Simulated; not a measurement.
**HgBr (Kuzminite) under changes of volume**

One of the cells (30.185 Å³/atom); the others are scaled copies at fixed shape and fractional positions:

```
CELL_PARAMETERS angstrom
-2.33000 2.33000 5.56000
2.33000 -2.33000 5.56000
2.33000 2.33000 -5.56000
ATOMIC_POSITIONS crystal
Hg 0.88400 0.88400 0.00000
Hg 0.11600 0.11600 0.00000
Br 0.65300 0.65300 0.00000
Br 0.34700 0.34700 0.00000
```

| Property | Result |
| --- | --- |
| Program | unnamed code |
| Functional | PBE |
| Potentials or basis | built-in PAW |
| Cutoff | 420 eV (not typed: the program's choice for these potentials) |
| k mesh | 8 × 8 × 8 |
| Occupations | fermi-dirac, width 0.05 eV |
| Spin | no spin polarisation |

```tsv
volume (Å³/atom)	energy over the lowest point (meV/atom)	pressure (GPa)	gap on the mesh (eV)	largest force (eV/Å)
28.374	59.16	5.6	2.13	0.445
28.977	40.32	4.4	2.08	0.310
29.581	25.65	3.4	2.04	0.187
30.185	14.66	2.5	2.00	0.074
30.788	6.97	1.6	1.96	0.049
31.392	?	?	?	?
31.996	0.00	0.3	1.87	0.210
```

Q: What does the run at 31.392 Å³/atom give?

A: Energy over the lowest point 2.19 meV/atom; pressure 0.9 GPa; gap on the mesh 1.91 eV; largest force 0.124 eV/Å.

Worked out: A Birch-Murnaghan fit of order 3 (a polynomial in V^(-2/3)) to the other rows has its minimum at 32.26 Å³/atom, just outside them, with B0 = V·E''(V) = 31 GPa and B' = 5.4 at fixed shape and positions, which overstates the stiffness. It gives 2.19 meV/atom at 31.392 Å³/atom, against the run's 2.19, and -dE/dV = 0.9 GPa, against 0.9. A straight line through the other rows of the gap, of slope -2.13 eV per unit of ln V, gives 1.91 eV, against the run's 1.91.

Energies are extrapolated to zero smearing.


A mesh can miss the band edges.

Timing: 7 timed runs behind this (PBE single point; inputs of 4 atoms) took 4.3 to 4.7 s of wall time each (median 4.5 s), on 2 threads of Arm Neoverse V2. Launch command: `dft run input.yaml --threads 2 --pin off --max-ram 5120MiB --backend cpu --events-out ev --progress --plain --runs-dir out`. The hosts were shared with other jobs. The program was a development build.
